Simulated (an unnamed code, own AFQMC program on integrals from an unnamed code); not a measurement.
**CH4Ge (singlet): quantum Monte Carlo beside coupled cluster at distance Ge1–C2 = 2.388 Å, 6-31G**

Aim: compute CH4Ge (singlet) with auxiliary-field quantum Monte Carlo on the same integrals as coupled cluster, and set the energies side by side.

Program: unnamed code, Gaussian basis, and an in-house AFQMC program on its integrals; all values are calculated. Level of theory: 6-31G, frozen cores. These are calculated values, not measurements.

The runs, in order: PBE (unrestricted); r2SCAN (unrestricted); PBE0 (unrestricted); B3LYP (unrestricted); wB97M-V (unrestricted); B2PLYP (unrestricted); CCSD(T) on RHF; CCSDT(Q) on RHF; Phaseless AFQMC, CISD trial on RHF; Phaseless AFQMC, single-determinant trial on RHF; Free-projection AFQMC, CISD trial on RHF; UHF; CCSD(T) on UHF; CCSDT(Q) on UHF; Phaseless AFQMC, CISD trial on UHF; Phaseless AFQMC, single-determinant trial on UHF; Free-projection AFQMC, CISD trial on UHF.

2 further runs of the same task are left out: 2 that didn't finish.

### Step 1. The system

The geometry derives from a PBE0/def2-TZVP stationary point (not a proven minimum). One bond is set to the value named and the two fragments are kept rigid. No spin-orbit coupling is included. The filled d shell of Ge may be among the frozen orbitals whatever the setting's name suggests; the logs give the count.

6 atoms, charge 0, spin multiplicity 1.

Atoms are counted from 1 here; the program's logs count them from 0.

Bond lengths: Ge1–C2 2.388 Å, Ge1–H3 1.601 Å, C2–H4 1.090 Å, C2–H5 1.096 Å, C2–H6 1.096 Å. Angles: C2–Ge1–H3 93.2°, Ge1–C2–H4 112.7°, Ge1–C2–H5 109.5°, Ge1–C2–H6 109.5°, H4–C2–H5 109.4°, H4–C2–H6 109.4°, H5–C2–H6 106.2°.

### Step 2. PBE (unrestricted)

Input file in.yaml:

```yaml
crystal:
  periodic: [false, false, false]
  atoms:
    - {symbol: Ge, position_ang: [0.000000, -0.030340, 0.416259]}
    - {symbol: C, position_ang: [0.000000, 0.033661, -1.970883]}
    - {symbol: H, position_ang: [0.000000, 1.564753, 0.548263]}
    - {symbol: H, position_ang: [0.000000, -0.959813, -2.418944]}
    - {symbol: H, position_ang: [0.876161, 0.590257, -2.321479]}
    - {symbol: H, position_ang: [-0.876161, 0.590257, -2.321479]}
basis:
  gaussian: {orbitals: 6-31G}
magnetization: {spin_polarized: true, initial_magnetization: 0}
hamiltonian: {xc: {name: PBE}}
output: {orbitals: {seedname: orbitals}}
```

Started as:

```bash
$ dft run in.yaml --threads 1 --pin off --events-out ev --progress --plain --max-ram 1382MiB
```

The log of the run:

```text
Functional definition: PBE
  name "PBE"
  cite "Perdew, Burke & Ernzerhof, Phys. Rev. Lett. 77, 3865 (1996) doi:10.1103/PhysRevLett.77.3865"
  parent pbe
  parameter kappa = 0.804
  parameter beta = 0.06672455060314922
  exchange = pbe_x(kappa = kappa, mu = beta*pi^2/3)
  correlation = pbe_c(beta = beta)
505 factors; integrals over basis functions are off by at most 5.2e-4 eV
mean field evaluation 1: about -57590.9757 eV, gradient 3.7e1 eV
mean field evaluation 2: about -57533.7693 eV, gradient 7.6e1 eV
mean field evaluation 4: about -57598.3805 eV, gradient 4.0e0 eV
mean field evaluation 8: about -57598.4460 eV, gradient 2.0e-1 eV
mean field evaluation 16: about -57598.4464 eV, gradient 8.5e-6 eV
mean field evaluation 32: about -57597.6626 eV, gradient 3.9e0 eV
mean field -57598.44638220 eV, -2116.7038629165 hartree, gradient 7.2e-6 eV, S^2 0.000000; 4 other end points of the search recorded, 0 dependent functions left out
reference -57598.44641092 eV, -2116.7038639723 hartree; 21, 21 occupied and 25, 25 virtual orbitals, 505 factors
Total energy: -57598.44641092 eV, -2116.7038639723 hartree
```

Wall time 2.7 s (1 thread of Intel Xeon Platinum 8259CL at 2.50GHz (Skylake/Cascade Lake), shared host).

From the report: ⟨S²⟩ of the determinant 0.000 (pure singlet: 0.00).

### Step 3. r2SCAN (unrestricted)

in.yaml, as its differences from that of step 2:

```diff
@@ -12,3 +12,2 @@
 magnetization: {spin_polarized: true, initial_magnetization: 0}
-hamiltonian: {xc: {name: PBE}}
-output: {orbitals: {seedname: orbitals}}
+hamiltonian: {xc: {name: r2SCAN}}
```

Launched as before.

The log of the run:

```text
Functional definition: r2SCAN
  name "r2SCAN"
  cite "Furness, Kaplan, Ning, Perdew & Sun, J. Phys. Chem. Lett. 11, 8208 (2020) doi:10.1021/acs.jpclett.0c02405"
  cite "Furness, Kaplan, Ning, Perdew & Sun, J. Phys. Chem. Lett. 11, 9248 (2020) doi:10.1021/acs.jpclett.0c03077"
  parent r2scan
  parameter k0 = 0.174
  parameter k1 = 0.065
  parameter a1 = 4.9479
  exchange = r2scan_x(k0 = k0, k1 = k1, a1 = a1)
  correlation = r2scan_c
505 factors; integrals over basis functions are off by at most 5.2e-4 eV
mean field evaluation 1: about -57601.3908 eV, gradient 3.3e1 eV
mean field evaluation 2: about -57570.5128 eV, gradient 6.7e1 eV
mean field evaluation 4: about -57607.2366 eV, gradient 3.5e0 eV
mean field evaluation 8: about -57607.2956 eV, gradient 4.1e-2 eV
mean field evaluation 16: about -57607.1590 eV, gradient 1.2e0 eV
mean field -57607.29563604 eV, -2117.0290669971 hartree, gradient 9.6e-6 eV, S^2 0.000000; 1 other end points of the search recorded, 0 dependent functions left out
reference -57607.29564692 eV, -2117.0290673967 hartree; 21, 21 occupied and 25, 25 virtual orbitals, 505 factors
Total energy: -57607.29564692 eV, -2117.0290673967 hartree
```

It took 3.1 s on 1 thread of Intel Xeon Platinum 8259CL at 2.50GHz (Skylake/Cascade Lake), shared host.

From the report: ⟨S²⟩ of the determinant 0.000 (pure singlet: 0.00).

### Step 4. PBE0 (unrestricted)

in.yaml, as its differences from that of step 3:

```diff
@@ -12,2 +12,3 @@
 magnetization: {spin_polarized: true, initial_magnetization: 0}
-hamiltonian: {xc: {name: r2SCAN}}
+hamiltonian: {xc: {name: PBE0}}
+output: {orbitals: {seedname: orbitals}}
```

The command is unchanged.

The log of the run:

```text
Functional definition: PBE0
  name "PBE0"
  cite "Adamo & Barone, J. Chem. Phys. 110, 6158 (1999) doi:10.1063/1.478522"
  cite "Perdew, Burke & Ernzerhof, Phys. Rev. Lett. 77, 3865 (1996) doi:10.1103/PhysRevLett.77.3865"
  parent pbe
  parameter a = 0.25
  parameter kappa = 0.804
  parameter beta = 0.06672455060314922
  exchange = (1 - a)*pbe_x(kappa = kappa, mu = beta*pi^2/3) + a*exact_x
  correlation = pbe_c(beta = beta)
505 factors; integrals over basis functions are off by at most 5.2e-4 eV
mean field evaluation 1: about -57595.5159 eV, gradient 2.9e1 eV
mean field evaluation 2: about -57588.4451 eV, gradient 4.1e1 eV
mean field evaluation 4: about -57600.1458 eV, gradient 1.1e0 eV
mean field evaluation 8: about -57600.1853 eV, gradient 8.4e-3 eV
mean field evaluation 16: about -57599.4403 eV, gradient 3.4e0 eV
mean field -57600.18533916 eV, -2116.7677684064 hartree, gradient 3.0e-6 eV, S^2 0.000000; 1 other end points of the search recorded, 0 dependent functions left out
reference -57600.18536041 eV, -2116.7677691872 hartree; 21, 21 occupied and 25, 25 virtual orbitals, 505 factors
Total energy: -57600.18536041 eV, -2116.7677691872 hartree
```

It took 2.2 s on 1 thread of Intel Xeon Platinum 8259CL at 2.50GHz (Skylake/Cascade Lake), shared host.

From the report: ⟨S²⟩ of the determinant 0.000 (pure singlet: 0.00).

### Step 5. B3LYP (unrestricted)

in.yaml, as its differences from that of step 4:

```diff
@@ -12,3 +12,2 @@
 magnetization: {spin_polarized: true, initial_magnetization: 0}
-hamiltonian: {xc: {name: PBE0}}
-output: {orbitals: {seedname: orbitals}}
+hamiltonian: {xc: {name: B3LYP}}
```

Same command.

The log of the run, cut to the lines that bear on the results:

```text
Functional definition: B3LYP
  name "B3LYP"
  cite "Stephens, Devlin, Chabalowski & Frisch, J. Phys. Chem. 98, 11623 (1994) doi:10.1021/j100096a001"
  cite "Becke, Phys. Rev. A 38, 3098 (1988) doi:10.1103/PhysRevA.38.3098"
  cite "Lee, Yang & Parr, Phys. Rev. B 37, 785 (1988) doi:10.1103/PhysRevB.37.785"
  cite "Vosko, Wilk & Nusair, Can. J. Phys. 58, 1200 (1980) doi:10.1139/p80-159"
[...]
505 factors; integrals over basis functions are off by at most 5.2e-4 eV
[...]
mean field -57610.26416225 eV, -2117.1381583230 hartree, gradient 4.2e-5 eV, S^2 0.000000; 1 other end points of the search recorded, 0 dependent functions left out
reference -57610.26435377 eV, -2117.1381653613 hartree; 21, 21 occupied and 25, 25 virtual orbitals, 505 factors
Total energy: -57610.26435377 eV, -2117.1381653613 hartree
```

It took 2.1 s on 1 thread of Intel Xeon Platinum 8259CL at 2.50GHz (Skylake/Cascade Lake), shared host.

From the report: ⟨S²⟩ of the determinant 0.000 (pure singlet: 0.00).

### Step 6. wB97M-V (unrestricted)

in.yaml, as its differences from that of step 5:

```diff
@@ -12,2 +12,3 @@
 magnetization: {spin_polarized: true, initial_magnetization: 0}
-hamiltonian: {xc: {name: B3LYP}}
+hamiltonian: {xc: {name: wB97M-V}}
+output: {orbitals: {seedname: orbitals}}
```

Same command.

The log of the run, cut to the lines that bear on the results:

```text
Functional definition: wB97M-V
  name "wB97M-V"
  cite "Mardirossian & Head-Gordon, J. Chem. Phys. 144, 214110 (2016) doi:10.1063/1.4952647"
  cite "Becke, J. Chem. Phys. 107, 8554 (1997) doi:10.1063/1.475007"
  cite "Vydrov & Van Voorhis, J. Chem. Phys. 133, 244103 (2010) doi:10.1063/1.3521275"
  # Of w^i u^j: cxij and so on, Table III.
[...]
  gx(w, u) = 1 - cx + cx01*u + cx10*w
  gss(w, u) = css00 + css04*u^4 + css10*w + css20*w^2 + css43*w^4*u^3
  gos(w, u) = cos00 + cos10*w + (cos20 + cos21*u)*w^2 + (cos60 + cos61*u)*w^6
[...]
      + integral(e_c_pw_mod_opposite_spin*gos(b97_w_opposite, b97_u_opposite)) + vv10(b, c)
505 factors; integrals over basis functions are off by at most 5.2e-4 eV
155 factors; integrals over basis functions are off by at most 1.7e-5 eV
[...]
mean field -57604.70090430 eV, -2116.9337123643 hartree, gradient 3.6e-5 eV, S^2 0.000000; 1 other end points of the search recorded, 0 dependent functions left out
reference -57604.70094017 eV, -2116.9337136825 hartree; 21, 21 occupied and 25, 25 virtual orbitals, 505 factors
Total energy: -57604.70094017 eV, -2116.9337136825 hartree
```

It took 7.5 s on 1 thread of Intel Xeon Platinum 8259CL at 2.50GHz (Skylake/Cascade Lake), shared host.

From the report: ⟨S²⟩ of the determinant 0.000 (pure singlet: 0.00).

### Step 7. B2PLYP (unrestricted)

in.yaml, as its differences from that of step 6:

```diff
@@ -12,3 +12,3 @@
 magnetization: {spin_polarized: true, initial_magnetization: 0}
-hamiltonian: {xc: {name: wB97M-V}}
-output: {orbitals: {seedname: orbitals}}
+hamiltonian: {xc: {name: B2PLYP}}
+correlation: {electrons: outside_noble_gas}
```

The command is unchanged.

The log of the run, cut to the lines that bear on the results:

```text
Functional definition: B2PLYP
  name "B2PLYP"
  cite "Grimme, J. Chem. Phys. 124, 034108 (2006) doi:10.1063/1.2148954"
  cite "Becke, Phys. Rev. A 38, 3098 (1988) doi:10.1103/PhysRevA.38.3098"
  cite "Lee, Yang & Parr, Phys. Rev. B 37, 785 (1988) doi:10.1103/PhysRevB.37.785"
[...]
505 factors; integrals over basis functions are off by at most 5.2e-4 eV
[...]
mean field -57593.95610440 eV, -2116.5388482512 hartree, gradient 1.2e-6 eV, S^2 0.000000; 2 other end points of the search recorded, 0 dependent functions left out
15 core orbitals not correlated: weight in the atoms' cores, before any rotation towards them, 0.998 or more for the frozen orbitals, at most 0.001 for the correlated occupied ones
reference -57593.95622486 eV, -2116.5388526779 hartree; 6, 6 occupied and 25, 25 virtual orbitals, 505 factors
second order -4.94931586 eV of doubles, -0.00000000 eV of singles
Total energy: -57595.29254014 eV, -2116.5879613587 hartree
```

It took 2.7 s on 1 thread of Intel Xeon Platinum 8259CL at 2.50GHz (Skylake/Cascade Lake), shared host.

From the report: ⟨S²⟩ of the determinant 0.000 (pure singlet: 0.00).

### Step 8. CCSD(T) on RHF

in.yaml, as its differences from that of step 7:

```diff
@@ -11,4 +11,3 @@
   gaussian: {orbitals: 6-31G}
-magnetization: {spin_polarized: true, initial_magnetization: 0}
-hamiltonian: {xc: {name: B2PLYP}}
-correlation: {electrons: outside_noble_gas}
+magnetization: {spin_polarized: false}
+correlation: {method: ccsd_t, electrons: outside_noble_gas, hamiltonian_folder: ham}
```

Same command.

The log of the run, cut to the lines that bear on the results:

```text
Functional definition: HF
  name "HF"
  cite "Fock, Z. Phys. 61, 126 (1930) doi:10.1007/BF01340294"
  parent pbe
[...]
505 factors; integrals over basis functions are off by at most 5.2e-4 eV
[...]
mean field -57555.83477231 eV, -2115.1379151365 hartree, gradient 1.9e-6 eV, S^2 0.000000; 0 other end points of the search recorded, 0 dependent functions left out; unrestricted orbitals would lower it
15 core orbitals not correlated: weight in the atoms' cores, before any rotation towards them, 0.999 or more for the frozen orbitals, at most 0.001 for the correlated occupied ones
reference -57555.83477231 eV, -2115.1379151365 hartree; 6, 6 occupied and 25, 25 virtual orbitals, 505 factors
second order -3.84552977 eV of doubles, -0.00000000 eV of singles
cycle   1  -4.37326228 eV  change   -5.3e-1 eV  update   7.2e-2
[...]
cycle   9  -4.71509971 eV  change    6.6e-6 eV  update   9.4e-6
perturbative correction -0.09797920 eV, -0.0036006693 hartree
Total energy: -57560.64785122 eV, -2115.3147925240 hartree
```

Wall time 0.99 s (1 thread of Intel Xeon Platinum 8259CL at 2.50GHz (Skylake/Cascade Lake), shared host).

From the report: correlation -4.8131 eV; T1 0.012; largest double amplitude 0.09.

This run also writes the integrals to the folder ham.

### Step 9. CCSDT(Q) on RHF

in.yaml, as its differences from that of step 8:

```diff
@@ -12,2 +12,2 @@
 magnetization: {spin_polarized: false}
-correlation: {method: ccsd_t, electrons: outside_noble_gas, hamiltonian_folder: ham}
+correlation: {method: ccsdt_q, electrons: outside_noble_gas}
```

Same command.

The log of the run, cut to the lines that bear on the results:

```text
Functional definition: HF
  name "HF"
  cite "Fock, Z. Phys. 61, 126 (1930) doi:10.1007/BF01340294"
  parent pbe
[...]
871 factors; integrals over basis functions are off by at most 6.5e-8 eV
[...]
mean field -57555.83498578 eV, -2115.1379229813 hartree, gradient 8.3e-6 eV, S^2 0.000000; 0 other end points of the search recorded, 0 dependent functions left out; unrestricted orbitals would lower it
15 core orbitals not correlated: weight in the atoms' cores, before any rotation towards them, 0.999 or more for the frozen orbitals, at most 0.001 for the correlated occupied ones
reference -57555.83498578 eV, -2115.1379229813 hartree; 6, 6 occupied and 25, 25 virtual orbitals, 871 factors
second order -3.84563773 eV of doubles, -0.00000000 eV of singles
cycle   1  -4.37333228 eV  change   -5.3e-1 eV  update   7.7e-2
[...]
cycle  16  -4.82602033 eV  change   -3.0e-7 eV  update   3.0e-7
perturbative correction -0.00706083 eV, -0.0002594809 hartree
Total energy: -57560.66806695 eV, -2115.3155354383 hartree
```

Run time: 5.5 s. Hardware: 1 thread of Intel Xeon Platinum 8259CL at 2.50GHz (Skylake/Cascade Lake), shared host.

From the report: correlation -4.8331 eV; T1 0.012; largest double amplitude 0.09.

### Step 10. Phaseless AFQMC, CISD trial on RHF

It reads the integrals that the CCSD(T) run on this determinant wrote.

Started as:

```bash
$ afqmc ham --method phaseless --trial cisd --walkers 90 --populations 1 --least-time 40 --time-step 0.005 --steps-per-block 50 --equilibration-blocks 28 --max-blocks 300 --target-error 0.00042 --factor-cut 1e-05 --seed 1133 --release-times 0.24,0.51,0.99,1.62,2.4 --release-step 0.03 --release-every 4 --taylor-order 6
```

The log of the run:

```text
orbitals 31  electrons 6 6  factors 246 of 505
reference energy -2115.13791514 Eh
CCSD correlation -0.17327668 Eh in 10 cycles, weight of the determinant in the CISD state 0.8862
energy of the start -2115.311192 Eh
 block  time / (1/Eh)  mean weight  energy / Eh
     1     0.250  0.9982  -2115.308691
     2     0.500  0.9987  -2115.308716
     3     0.750  0.9996  -2115.310035
     4     1.000  1.0005  -2115.309978
     5     1.250  0.9981  -2115.309924
     6     1.500  1.0002  -2115.311211
     7     1.750  1.0016  -2115.311758
     8     2.000  1.0006  -2115.312065
     9     2.250  0.9990  -2115.313537
    10     2.500  1.0007  -2115.312216
    11     2.750  1.0001  -2115.310326
    16     4.000  0.9994  -2115.316635
    21     5.250  1.0007  -2115.311713
    26     6.500  0.9997  -2115.313854
    31     7.750  1.0003  -2115.318432
    36     9.000  0.9980  -2115.311762
    41    10.250  1.0001  -2115.313570
    46    11.500  0.9993  -2115.314366
    51    12.750  0.9998  -2115.313603
    56    14.000  0.9978  -2115.316035
    61    15.250  1.0013  -2115.312412
    66    16.500  1.0012  -2115.319359
    71    17.750  0.9990  -2115.312726
    76    19.000  1.0001  -2115.312823
    81    20.250  1.0001  -2115.315271
    86    21.500  0.9998  -2115.316606
    91    22.750  1.0001  -2115.310165
    96    24.000  1.0002  -2115.310536
   101    25.250  1.0001  -2115.315033
   106    26.500  0.9990  -2115.315424
   111    27.750  0.9997  -2115.314372
   116    29.000  0.9991  -2115.312778
   121    30.250  0.9998  -2115.315114
   126    31.500  1.0010  -2115.315838
   131    32.750  1.0008  -2115.317546
   136    34.000  1.0010  -2115.313038
   141    35.250  0.9995  -2115.311218
   146    36.500  0.9995  -2115.316957
   151    37.750  1.0005  -2115.316356
   156    39.000  1.0007  -2115.313483
   161    40.250  0.9998  -2115.312886
   166    41.500  0.9995  -2115.316136
   171    42.750  0.9996  -2115.317102
   176    44.000  0.9978  -2115.319080
   181    45.250  1.0001  -2115.317549
   186    46.500  0.9990  -2115.312360
   191    47.750  1.0000  -2115.315425
   196    49.000  1.0000  -2115.314592
   201    50.250  0.9988  -2115.310486
   206    51.500  0.9990  -2115.317787
   211    52.750  1.0011  -2115.317713
   216    54.000  1.0002  -2115.317236
blocks merged  error / Eh  count
     1  0.000221  190
     2  0.000276  95
     4  0.000358  47
     8  0.000407  23
    16  0.000350  11
released: time / (1/Eh)  energy / Eh  error  mean overlap
  0.24  -2115.315118  0.000352  1.0013
  0.51  -2115.315357  0.000312  0.9968
  0.99  -2115.315550  0.000318  0.9877
  1.62  -2115.315762  0.000319  0.9686
  2.40  -2115.314716  0.000399  0.9865
energy -2115.315010 +/- 0.000407 Eh
```

Energy -57560.6538 ± 0.0111 eV. Caveats: constraint bias not in the error.

### Step 11. Phaseless AFQMC, single-determinant trial on RHF

It reads the integrals that the CCSD(T) run on this determinant wrote.

Started as:

```bash
$ afqmc ham --method phaseless --trial hf --walkers 180 --populations 1 --least-time 40 --time-step 0.005 --steps-per-block 20 --equilibration-blocks 112 --max-blocks 600 --target-error 0.00126 --factor-cut 1e-05 --seed 2941 --taylor-order 6
```

The log of the run:

```text
orbitals 31  electrons 6 6  factors 246 of 505
reference energy -2115.13791514 Eh
CCSD correlation -0.17327668 Eh in 10 cycles, weight of the determinant in the CISD state 0.8862
energy of the start -2115.137915 Eh
 block  time / (1/Eh)  mean weight  energy / Eh
     1     0.100  1.0010  -2115.168712
     2     0.200  0.9999  -2115.190196
     3     0.300  1.0013  -2115.213513
     4     0.400  1.0003  -2115.219972
     5     0.500  1.0005  -2115.234179
     6     0.600  1.0019  -2115.238202
     7     0.700  0.9999  -2115.252814
     8     0.800  0.9992  -2115.258168
     9     0.900  1.0015  -2115.265704
    10     1.000  1.0002  -2115.285672
    18     1.800  1.0001  -2115.279990
    35     3.500  1.0003  -2115.314011
    52     5.200  0.9988  -2115.300832
    69     6.900  0.9991  -2115.308534
    86     8.600  1.0009  -2115.315111
   103    10.300  0.9994  -2115.315055
   120    12.000  1.0005  -2115.323047
   137    13.700  0.9991  -2115.312635
   154    15.400  0.9999  -2115.312844
   171    17.100  0.9993  -2115.309870
   188    18.800  1.0002  -2115.303219
   205    20.500  0.9993  -2115.306182
   222    22.200  0.9995  -2115.331816
   239    23.900  1.0001  -2115.312606
   256    25.600  1.0005  -2115.309587
   273    27.300  1.0004  -2115.323076
   290    29.000  0.9990  -2115.329668
   307    30.700  0.9987  -2115.309773
   324    32.400  1.0011  -2115.332359
   341    34.100  0.9994  -2115.311548
   358    35.800  0.9997  -2115.295215
   375    37.500  1.0005  -2115.305129
   392    39.200  0.9998  -2115.334546
   409    40.900  0.9994  -2115.307617
   426    42.600  1.0003  -2115.313724
   443    44.300  0.9998  -2115.320703
   460    46.000  0.9996  -2115.322173
   477    47.700  1.0000  -2115.299872
   494    49.400  1.0006  -2115.331962
   511    51.100  0.9983  -2115.331085
   528    52.800  0.9998  -2115.295632
   545    54.500  0.9989  -2115.303225
   562    56.200  1.0015  -2115.295785
   579    57.900  1.0004  -2115.302834
   596    59.600  0.9997  -2115.298825
   613    61.300  1.0006  -2115.307695
   630    63.000  0.9989  -2115.315384
   647    64.700  1.0013  -2115.313972
   664    66.400  0.9995  -2115.296070
   681    68.100  1.0002  -2115.288755
   698    69.800  0.9997  -2115.309132
blocks merged  error / Eh  count
     1  0.000503  600
     2  0.000673  300
     4  0.000893  150
     8  0.001158  75
    16  0.001549  37
    32  0.001792  18
    64  0.002162  9
energy -2115.313564 +/- 0.001792 Eh
```

Energy -57560.6144 ± 0.0488 eV. Caveats: constraint bias not in the error. The error still grows with block length (0.0422 to 0.0588 eV), so the bar may be too small.

### Step 12. Free-projection AFQMC, CISD trial on RHF

It reads the integrals that the CCSD(T) run on this determinant wrote.

Started as:

```bash
$ afqmc ham --method free --trial cisd --walkers 90 --time-step 0.03 --max-blocks 80 --target-error 0.00042 --factor-cut 1e-05 --seed 5984 --times 0,0.21,0.42,0.81,1.2,1.8,2.4,3 --taylor-order 8
```

The log of the run:

```text
orbitals 31  electrons 6 6  factors 246 of 505
reference energy -2115.13791514 Eh
CCSD correlation -0.17327668 Eh in 10 cycles, weight of the determinant in the CISD state 0.8862
repeat  energy at the last time / Eh  error
    10  -2115.316195  0.000561
    20  -2115.315704  0.000570
    30  -2115.315605  0.000427
time / (1/Eh)  energy / Eh  error  mean overlap
  0.00  -2115.311369  0.000462  1.1296
  0.21  -2115.313443  0.000384  1.1263
  0.42  -2115.314051  0.000335  1.1305
  0.81  -2115.314910  0.000296  1.1295
  1.20  -2115.314721  0.000327  1.1514
  1.80  -2115.315145  0.000285  1.1577
  2.40  -2115.315326  0.000348  1.1425
  3.00  -2115.315503  0.000419  1.1340
energy -2115.315503 +/- 0.000419 Eh
```

Energy -57560.6672 ± 0.0114 eV. Caveats: remainder of the start not in the error.

(Part 1 of 2 ends here.)
